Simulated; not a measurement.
**YN: an axial (c/a) deformation path**

The task, for YN: look for other minima along an axial (c/a) path.

Computed with an electronic-structure code (DFT PBE, scalar-relativistic, plane waves, PAW, unless a step's input says otherwise).

### 1 The starting structure

The structure is hexagonal, space group P6_3/mmc (No. 194). The conventional cell has a = 4.040 Å, b = 4.040 Å, c = 4.930 Å, α = 90.00°, β = 90.00°, γ = 120.00°. Around Y (site symmetry -6m2) lie 5 N at 2.33 to 2.46 Å. N (site symmetry -6m2) has 5 Y at 2.33 to 2.46 Å as nearest neighbours.

Structure file:

```cif
data_structure
_symmetry_space_group_name_H-M 'P 1'
_symmetry_Int_Tables_number 1
_cell_length_a 4.0399
_cell_length_b 4.0399
_cell_length_c 4.9298
_cell_angle_alpha 90.000
_cell_angle_beta 90.000
_cell_angle_gamma 120.000
_cell_volume 69.68
loop_
_atom_site_label
_atom_site_type_symbol
_atom_site_fract_x
_atom_site_fract_y
_atom_site_fract_z
_atom_site_occupancy
Y1 Y 0.33333 0.66667 0.75000 1
Y2 Y 0.66667 0.33333 0.25000 1
N1 N 0.33333 0.66667 0.25000 1
N2 N 0.66667 0.33333 0.75000 1
```

It goes back to an entry of the Materials Project, which need not be the stable form.

The cell is taken as given, not relaxed at this level.

### 2 The scan: an axial (c/a) deformation path

At fixed volume and fractional coordinates, lengths along (0.000, 0.000, 1.000) are scaled against those across it; ρ is that ratio over its starting value.

### 3 Point ρ = 0.850

Input file input.yaml:

```yaml
crystal:
  lattice:
    - [4.264758654, 0.0, 0.0]
    - [-2.132379327, 3.6933893354, 0.0]
    - [0.0, 0.0, 4.4236244133]
  atoms:
    - { symbol: "Y", position: [0.3333333333, 0.6666666667, 0.75] }
    - { symbol: "Y", position: [0.6666666667, 0.3333333333, 0.25] }
    - { symbol: "N", position: [0.3333333333, 0.6666666667, 0.25] }
    - { symbol: "N", position: [0.6666666667, 0.3333333333, 0.75] }
basis:
  ecutwfc: 420
kpoints:
  mp_grid: { grid: [9, 9, 6] }
hamiltonian:
  xc: pbe
scf:
  occupations: { method: gaussian, width: 0.05 }
output:
  forces: true
  stress: true
  eigenvalues: true
```

Standard output (excerpt; [...] marks lines left out):

```text
Warning: RAYON_NUM_THREADS=1 ignored (pool sized by the plan → 1); use --threads N
[...]
Pseudopotentials: kind: paw
Pseudopotential: Y, paw, valence charge 11, recommended cutoff 420 eV (normal), Y.paw
Pseudopotential: N, paw, valence charge 5, recommended cutoff 420 eV (normal), N.paw
Functional definition: PBE
[...]
Crystal: 4 atoms, lattice volume = 69.678 Å³
Basis set: ecut = 420 eV, 1341 PW (Γ), exchange–correlation on 60×60×60 points (8 copies of the dense FFT grid, shifted against one another)
Bands: 20, of which v1, the nominal top of the filled ones, is band 16 counted from 1 (15 counted from 0)
Symmetry: 24 space group operations
Space group: P63/mmc (ITA 194), of the structure as read, at distance tolerance 4.1e-5 Å
k-points: 48 of 486
[...]
SCF iter   1: F=—  HF=-8470.921305 eV  |F-HF|=—  |Δ(HF+E_count)|=         —  Δρ=5.63e-3  dr2=1.11e-2  ethr=1.77e-3  ⟨swp⟩=5.0  Hψ=4249  notcnv=0
[...]
SCF iter   7: F=-8470.917139 eV  HF=-8470.917139 eV  |F-HF|=1.91e-10  |Δ(HF+E_count)|=   8.38e-9  Δρ=3.96e-6  dr2=9.76e-9  ethr=3.13e-10  ⟨swp⟩=4.8  Hψ=3704  notcnv=0
[...]
SCF converged after 7 iterations
Free energy (F): -8470.917139 eV
[...]
E sigma→0 (E₀):  -8470.917139 eV
Fermi energy:    10.449916 eV
[...]
--- Forces (eV/Å), atoms counted from 1 ---
  atom   1  Y     -0.00000000     0.00000000     0.00000000
  atom   2  Y     -0.00000000    -0.00000000     0.00000000
  atom   3  N      0.00000000     0.00000000     0.00000000
  atom   4  N      0.00000000    -0.00000000     0.00000000
[...]
--- Stress (GPa, compression-positive) ---
       -6.159039      -0.000000       0.000000
       -0.000000      -6.159039       0.000000
        0.000000       0.000000      37.248623
  P = ⅓ Tr σ = 8.3102 GPa (83.102 kbar)
--- Band table (eV; the first three rows and the last of 48) ---
  k-point 0: bands = ["-31.1800", "-30.9803", "-11.6482", "-11.4346", "-11.4346", "-11.0227", "-11.0227", "-10.8444", "-3.1106", "-2.8747", "7.5793", "7.5793", "7.7500", "7.7500", "9.4623", "10.2587", "10.6895", "12.3552", "12.3552", "15.6015"]
[...]
```

It took 2.8 s on 1 thread of an Arm CPU, shared host; peak memory 0.34 GiB.

### 4 At ρ = 1.200

Changes to input.yaml since step 3:

```diff
@@ -2,5 +2,5 @@
   lattice:
-    - [4.264758654, 0.0, 0.0]
-    - [-2.132379327, 3.6933893354, 0.0]
-    - [0.0, 0.0, 4.4236244133]
+    - [3.8016636099, 0.0, 0.0]
+    - [-1.900831805, 3.2923372628, 0.0]
+    - [0.0, 0.0, 5.5669816925]
   atoms:
```

Standard output (excerpt; [...] marks lines left out):

```text
Warning: RAYON_NUM_THREADS=1 ignored (pool sized by the plan → 1); use --threads N
[...]
[... 4 set-up lines as earlier in the session ...]
[...]
Crystal: 4 atoms, lattice volume = 69.678 Å³
Basis set: ecut = 420 eV, 1387 PW (Γ), exchange–correlation on 54×54×80 points (8 copies of the dense FFT grid, shifted against one another)
Bands: 20, of which v1, the nominal top of the filled ones, is band 16 counted from 1 (15 counted from 0)
[... 2 set-up lines as earlier in the session ...]
k-points: 48 of 486
[...]
SCF iter   1: F=—  HF=-8471.076868 eV  |F-HF|=—  |Δ(HF+E_count)|=         —  Δρ=1.85e-3  dr2=1.40e-3  ethr=1.77e-3  ⟨swp⟩=4.8  Hψ=4244  notcnv=0
[...]
SCF iter   6: F=-8471.075597 eV  HF=-8471.075597 eV  |F-HF|=1.30e-8  |Δ(HF+E_count)|=   3.12e-7  Δρ=1.35e-5  dr2=7.82e-8  ethr=3.13e-10  ⟨swp⟩=3.1  Hψ=4340  notcnv=0
[...]
SCF converged after 6 iterations
Free energy (F): -8471.075597 eV
[...]
E sigma→0 (E₀):  -8471.075597 eV
Fermi energy:    9.905081 eV
[...]
--- Forces (eV/Å), atoms counted from 1 ---
  atom   1  Y     -0.00000000    -0.00000000     0.00000000
  atom   2  Y      0.00000000     0.00000000     0.00000000
  atom   3  N     -0.00000000    -0.00000000     0.00000000
  atom   4  N      0.00000000     0.00000000     0.00000000
[...]
--- Stress (GPa, compression-positive) ---
       14.444727       0.000000       0.000000
        0.000000      14.444727       0.000000
        0.000000       0.000000     -12.037890
  P = ⅓ Tr σ = 5.6172 GPa (56.172 kbar)
--- Band table (eV; the first three rows and the last of 48) ---
  k-point 0: bands = ["-31.1764", "-31.0891", "-11.6922", "-11.1713", "-11.1713", "-11.0466", "-11.0418", "-11.0418", "-3.0581", "-2.7798", "7.1701", "7.1701", "7.3457", "7.3457", "7.5595", "9.2646", "11.0246", "13.3121", "13.3121", "13.6193"]
[...]
```

It took 2.9 s on 1 thread of an Arm CPU, shared host; peak memory 0.34 GiB.

### 5 At ρ = 0.920

Changes to input.yaml since step 4:

```diff
@@ -2,5 +2,5 @@
   lattice:
-    - [3.8016636099, 0.0, 0.0]
-    - [-1.900831805, 3.2923372628, 0.0]
-    - [0.0, 0.0, 5.5669816925]
+    - [4.1537289997, 0.0, 0.0]
+    - [-2.0768644998, 3.5972348342, 0.0]
+    - [0.0, 0.0, 4.6632730685]
   atoms:
```

Standard output (excerpt; [...] marks lines left out):

```text
Warning: RAYON_NUM_THREADS=1 ignored (pool sized by the plan → 1); use --threads N
[...]
[... 4 set-up lines as earlier in the session ...]
[...]
Crystal: 4 atoms, lattice volume = 69.678 Å³
Basis set: ecut = 420 eV, 1329 PW (Γ), exchange–correlation on 60×60×64 points (8 copies of the dense FFT grid, shifted against one another)
Bands: 20, of which v1, the nominal top of the filled ones, is band 16 counted from 1 (15 counted from 0)
[... 2 set-up lines as earlier in the session ...]
k-points: 48 of 486
[...]
SCF iter   1: F=—  HF=-8471.607380 eV  |F-HF|=—  |Δ(HF+E_count)|=         —  Δρ=3.79e-3  dr2=8.51e-3  ethr=1.77e-3  ⟨swp⟩=5.0  Hψ=4203  notcnv=0
[...]
SCF iter   6: F=-8471.603809 eV  HF=-8471.603809 eV  |F-HF|=2.04e-8  |Δ(HF+E_count)|=   7.21e-7  Δρ=8.89e-6  dr2=4.13e-8  ethr=3.13e-10  ⟨swp⟩=3.0  Hψ=3972  notcnv=0
[...]
SCF converged after 6 iterations
Free energy (F): -8471.603809 eV
[...]
E sigma→0 (E₀):  -8471.603809 eV
Fermi energy:    10.140525 eV
[...]
--- Forces (eV/Å), atoms counted from 1 ---
  atom   1  Y      0.00000000    -0.00000000     0.00000000
  atom   2  Y     -0.00000000     0.00000000     0.00000000
  atom   3  N     -0.00000000    -0.00000000     0.00000000
  atom   4  N      0.00000000     0.00000000     0.00000000
[...]
--- Stress (GPa, compression-positive) ---
       -4.480759       0.000000       0.000000
        0.000000      -4.480759       0.000000
        0.000000       0.000000      13.588475
  P = ⅓ Tr σ = 1.5423 GPa (15.423 kbar)
--- Band table (eV; the first three rows and the last of 48) ---
  k-point 0: bands = ["-31.3013", "-31.1272", "-11.7379", "-11.4732", "-11.4732", "-11.1389", "-11.1389", "-10.9273", "-3.0741", "-2.7880", "7.4978", "7.4978", "7.6836", "7.6836", "8.7963", "9.8418", "11.0948", "12.4153", "12.4153", "15.5592"]
[...]
```

It took 2.8 s on 1 thread of an Arm CPU, shared host; peak memory 0.34 GiB.

### 6 Point ρ = 1.100

Changes to input.yaml since step 5:

```diff
@@ -2,5 +2,5 @@
   lattice:
-    - [4.1537289997, 0.0, 0.0]
-    - [-2.0768644998, 3.5972348342, 0.0]
-    - [0.0, 0.0, 4.6632730685]
+    - [3.9135408614, 0.0, 0.0]
+    - [-1.9567704307, 3.3892258047, 0.0]
+    - [0.0, 0.0, 5.2532421373]
   atoms:
```

Standard output (excerpt; [...] marks lines left out):

```text
[...]
SCF converged after 7 iterations
Free energy (F): -8471.595596 eV
[...]
E sigma→0 (E₀):  -8471.595596 eV
Fermi energy:    9.830553 eV
[...]
--- Forces (eV/Å), atoms counted from 1 ---
  atom   1  Y     -0.00000000     0.00000000    -0.00000000
  atom   2  Y      0.00000000     0.00000000     0.00000000
  atom   3  N     -0.00000000     0.00000000    -0.00000000
  atom   4  N      0.00000000    -0.00000000     0.00000000
[...]
--- Stress (GPa, compression-positive) ---
        5.369650       0.000000       0.000000
        0.000000       5.369650       0.000000
        0.000000       0.000000      -9.359658
  P = ⅓ Tr σ = 0.4599 GPa (4.599 kbar)
--- Band table (eV; the first three rows and the last of 48) ---
  k-point 0: bands = ["-31.2981", "-31.1841", "-11.7777", "-11.3315", "-11.3315", "-11.1467", "-11.1467", "-11.0531", "-3.0412", "-2.7351", "7.2913", "7.2913", "7.4830", "7.4830", "7.8394", "9.3803", "11.4835", "12.9164", "12.9164", "13.7007"]
[...]
```

Wall time 2.8 s (1 thread of an Arm CPU, shared host); peak memory 0.34 GiB.

### 7 Point ρ = 0.960

Changes to input.yaml since step 6:

```diff
@@ -2,5 +2,5 @@
   lattice:
-    - [3.9135408614, 0.0, 0.0]
-    - [-1.9567704307, 3.3892258047, 0.0]
-    - [0.0, 0.0, 5.2532421373]
+    - [4.0952179805, 0.0, 0.0]
+    - [-2.0476089903, 3.5465628052, 0.0]
+    - [0.0, 0.0, 4.7974793908]
   atoms:
```

Standard output (excerpt; [...] marks lines left out):

```text
Warning: RAYON_NUM_THREADS=1 ignored (pool sized by the plan → 1); use --threads N
[...]
[... 4 set-up lines as earlier in the session ...]
[...]
Crystal: 4 atoms, lattice volume = 69.678 Å³
Basis set: ecut = 420 eV, 1349 PW (Γ), exchange–correlation on 60×60×72 points (8 copies of the dense FFT grid, shifted against one another)
Bands: 20, of which v1, the nominal top of the filled ones, is band 16 counted from 1 (15 counted from 0)
[... 2 set-up lines as earlier in the session ...]
k-points: 48 of 486
[...]
SCF iter   1: F=—  HF=-8471.765087 eV  |F-HF|=—  |Δ(HF+E_count)|=         —  Δρ=3.10e-3  dr2=6.50e-3  ethr=1.77e-3  ⟨swp⟩=5.1  Hψ=4205  notcnv=0
[...]
SCF iter   6: F=-8471.762422 eV  HF=-8471.762422 eV  |F-HF|=1.22e-8  |Δ(HF+E_count)|=   8.59e-7  Δρ=1.19e-5  dr2=6.99e-8  ethr=3.13e-10  ⟨swp⟩=3.1  Hψ=4325  notcnv=0
[...]
SCF converged after 6 iterations
Free energy (F): -8471.762422 eV
[...]
E sigma→0 (E₀):  -8471.762422 eV
Fermi energy:    10.023266 eV
[...]
--- Forces (eV/Å), atoms counted from 1 ---
  atom   1  Y      0.00000000     0.00000000     0.00000000
  atom   2  Y     -0.00000000    -0.00000000     0.00000000
  atom   3  N      0.00000000    -0.00000000     0.00000000
  atom   4  N     -0.00000000     0.00000000     0.00000000
[...]
--- Stress (GPa, compression-positive) ---
       -3.019315       0.000000       0.000000
        0.000000      -3.019315      -0.000000
        0.000000      -0.000000       4.961511
  P = ⅓ Tr σ = -0.3590 GPa (-3.590 kbar)
--- Band table (eV; the first three rows and the last of 48) ---
  k-point 0: bands = ["-31.3349", "-31.1752", "-11.7720", "-11.4670", "-11.4670", "-11.1721", "-11.1721", "-10.9701", "-3.0589", "-2.7566", "7.4523", "7.4523", "7.6438", "7.6438", "8.5090", "9.6843", "11.2845", "12.4909", "12.4909", "15.2014"]
[...]
```

Wall time 2.7 s (1 thread of an Arm CPU, shared host); peak memory 0.34 GiB.

### 8 At ρ = 1.050

Changes to input.yaml since step 7:

```diff
@@ -2,5 +2,5 @@
   lattice:
-    - [4.0952179805, 0.0, 0.0]
-    - [-2.0476089903, 3.5465628052, 0.0]
-    - [0.0, 0.0, 4.7974793908]
+    - [3.9746998158, 0.0, 0.0]
+    - [-1.9873499079, 3.4421910129, 0.0]
+    - [0.0, 0.0, 5.0928219737]
   atoms:
```

Standard output (excerpt; [...] marks lines left out):

```text
[...]
SCF converged after 7 iterations
Free energy (F): -8471.749844 eV
[...]
E sigma→0 (E₀):  -8471.749844 eV
Fermi energy:    9.862558 eV
[...]
--- Forces (eV/Å), atoms counted from 1 ---
  atom   1  Y      0.00000000    -0.00000000     0.00000000
  atom   2  Y      0.00000000     0.00000000     0.00000000
  atom   3  N     -0.00000000    -0.00000000     0.00000000
  atom   4  N      0.00000000     0.00000000     0.00000000
[...]
--- Stress (GPa, compression-positive) ---
        1.776406       0.000000       0.000000
       -0.000000       1.776406       0.000000
        0.000000       0.000000      -6.250413
  P = ⅓ Tr σ = -0.8992 GPa (-8.992 kbar)
--- Band table (eV; the first three rows and the last of 48) ---
  k-point 0: bands = ["-31.3340", "-31.2047", "-11.7950", "-11.3958", "-11.3958", "-11.1765", "-11.1765", "-11.0365", "-3.0412", "-2.7289", "7.3497", "7.3497", "7.5446", "7.5446", "8.0315", "9.4596", "11.5260", "12.7417", "12.7417", "14.0388"]
[...]
```

Run time: 2.8 s. Hardware: 1 thread of an Arm CPU, shared host; peak memory 0.34 GiB.

### 9 At ρ = 0.800

Changes to input.yaml since step 8:

```diff
@@ -2,5 +2,5 @@
   lattice:
-    - [3.9746998158, 0.0, 0.0]
-    - [-1.9873499079, 3.4421910129, 0.0]
-    - [0.0, 0.0, 5.0928219737]
+    - [4.3518184797, 0.0, 0.0]
+    - [-2.1759092398, 3.768785356, 0.0]
+    - [0.0, 0.0, 4.2484021543]
   atoms:
```

Standard output (excerpt; [...] marks lines left out):

```text
Warning: RAYON_NUM_THREADS=1 ignored (pool sized by the plan → 1); use --threads N
[...]
[... 4 set-up lines as earlier in the session ...]
[...]
Crystal: 4 atoms, lattice volume = 69.678 Å³
Basis set: ecut = 420 eV, 1353 PW (Γ), exchange–correlation on 60×60×60 points (8 copies of the dense FFT grid, shifted against one another)
Bands: 20, of which v1, the nominal top of the filled ones, is band 16 counted from 1 (15 counted from 0)
[... 2 set-up lines as earlier in the session ...]
k-points: 48 of 486
[...]
SCF iter   1: F=—  HF=-8469.937938 eV  |F-HF|=—  |Δ(HF+E_count)|=         —  Δρ=8.48e-3  dr2=1.67e-2  ethr=1.77e-3  ⟨swp⟩=5.2  Hψ=4359  notcnv=0
[...]
SCF converged after 7 iterations
Free energy (F): -8469.931132 eV
[...]
E sigma→0 (E₀):  -8469.930942 eV
Entropy (-TS):   -0.000380 eV (-0.095 meV/atom)
Fermi energy:    10.629037 eV
[...]
--- Forces (eV/Å), atoms counted from 1 ---
  atom   1  Y     -0.00000000    -0.00000000     0.00000000
  atom   2  Y      0.00000000     0.00000000     0.00000000
  atom   3  N      0.00000000    -0.00000000     0.00000000
  atom   4  N     -0.00000000     0.00000000     0.00000000
[...]
--- Stress (GPa, compression-positive) ---
       -6.637505       0.000000       0.000000
        0.000000      -6.637505       0.000000
        0.000000       0.000000      62.977361
  P = ⅓ Tr σ = 16.5675 GPa (165.675 kbar)
--- Band table (eV; the first three rows and the last of 48) ---
  k-point 0: bands = ["-31.0461", "-30.8287", "-11.5806", "-11.3674", "-11.3674", "-10.8938", "-10.8938", "-10.8036", "-3.1559", "-2.9758", "7.6322", "7.6322", "7.7888", "7.7888", "10.0970", "10.3502", "10.7044", "12.3765", "12.3765", "15.6538"]
[...]
```

Wall time 3 s (1 thread of an Arm CPU, shared host); peak memory 0.34 GiB.

### 10 At ρ = 1.300

Changes to input.yaml since step 9:

```diff
@@ -2,5 +2,5 @@
   lattice:
-    - [4.3518184797, 0.0, 0.0]
-    - [-2.1759092398, 3.768785356, 0.0]
-    - [0.0, 0.0, 4.2484021543]
+    - [3.7015729852, 0.0, 0.0]
+    - [-1.8507864926, 3.2056562392, 0.0]
+    - [0.0, 0.0, 5.8721147072]
   atoms:
```

Standard output (excerpt; [...] marks lines left out):

```text
[...]
SCF converged after 7 iterations
Free energy (F): -8470.329635 eV
[...]
E sigma→0 (E₀):  -8470.329635 eV
Fermi energy:    10.016397 eV
[...]
--- Forces (eV/Å), atoms counted from 1 ---
  atom   1  Y      0.00000000    -0.00000000    -0.00000000
  atom   2  Y      0.00000000     0.00000000     0.00000000
  atom   3  N     -0.00000000    -0.00000000    -0.00000000
  atom   4  N      0.00000000     0.00000000     0.00000000
[...]
--- Stress (GPa, compression-positive) ---
       25.722669       0.000000      -0.000000
        0.000000      25.722669       0.000000
       -0.000000       0.000000     -12.317281
  P = ⅓ Tr σ = 13.0427 GPa (130.427 kbar)
--- Band table (eV; the first three rows and the last of 48) ---
  k-point 0: bands = ["-31.0153", "-30.9495", "-11.5596", "-10.9986", "-10.9897", "-10.9897", "-10.9003", "-10.9003", "-3.0899", "-2.8492", "7.0427", "7.0427", "7.1953", "7.1953", "7.3762", "9.1694", "10.4282", "13.7394", "13.7394", "13.8985"]
[...]
```

Wall time 2.8 s (1 thread of an Arm CPU, shared host); peak memory 0.34 GiB.

### 11 The scan collected

All points in order; energies are free energies above the reference cell:

```csv
ρ,ΔE (meV/atom),pressure (GPa),gap on the mesh (eV),space group
0.800,469.3,16.6,0.00,P6_3/mmc
0.850,222.8,8.3,0.39,P6_3/mmc
0.920,51.1,1.5,0.60,P6_3/mmc
0.960,11.5,-0.4,0.68,P6_3/mmc
1.000,0.0,-1.2,0.74,P6_3/mmc
1.050,14.6,-0.9,0.81,P6_3/mmc
1.100,53.2,0.5,0.84,P6_3/mmc
1.200,183.2,5.6,0.71,P6_3/mmc
1.300,369.7,13.0,0.59,P6_3/mmc
```

Where the gap reads zero, the mesh chosen for the insulator is on the coarse side.

### 12 Outcome

| quantity | value |
| --- | --- |
| highest point | 469.3 meV/atom at ρ = 0.800 |

**Reading.** No sampled point lies below the undisturbed cell. No sampled point inside the path is a dip, apart from those named. The gap on the mesh, 0.74 eV at the start, reads zero at ρ = 0.800.
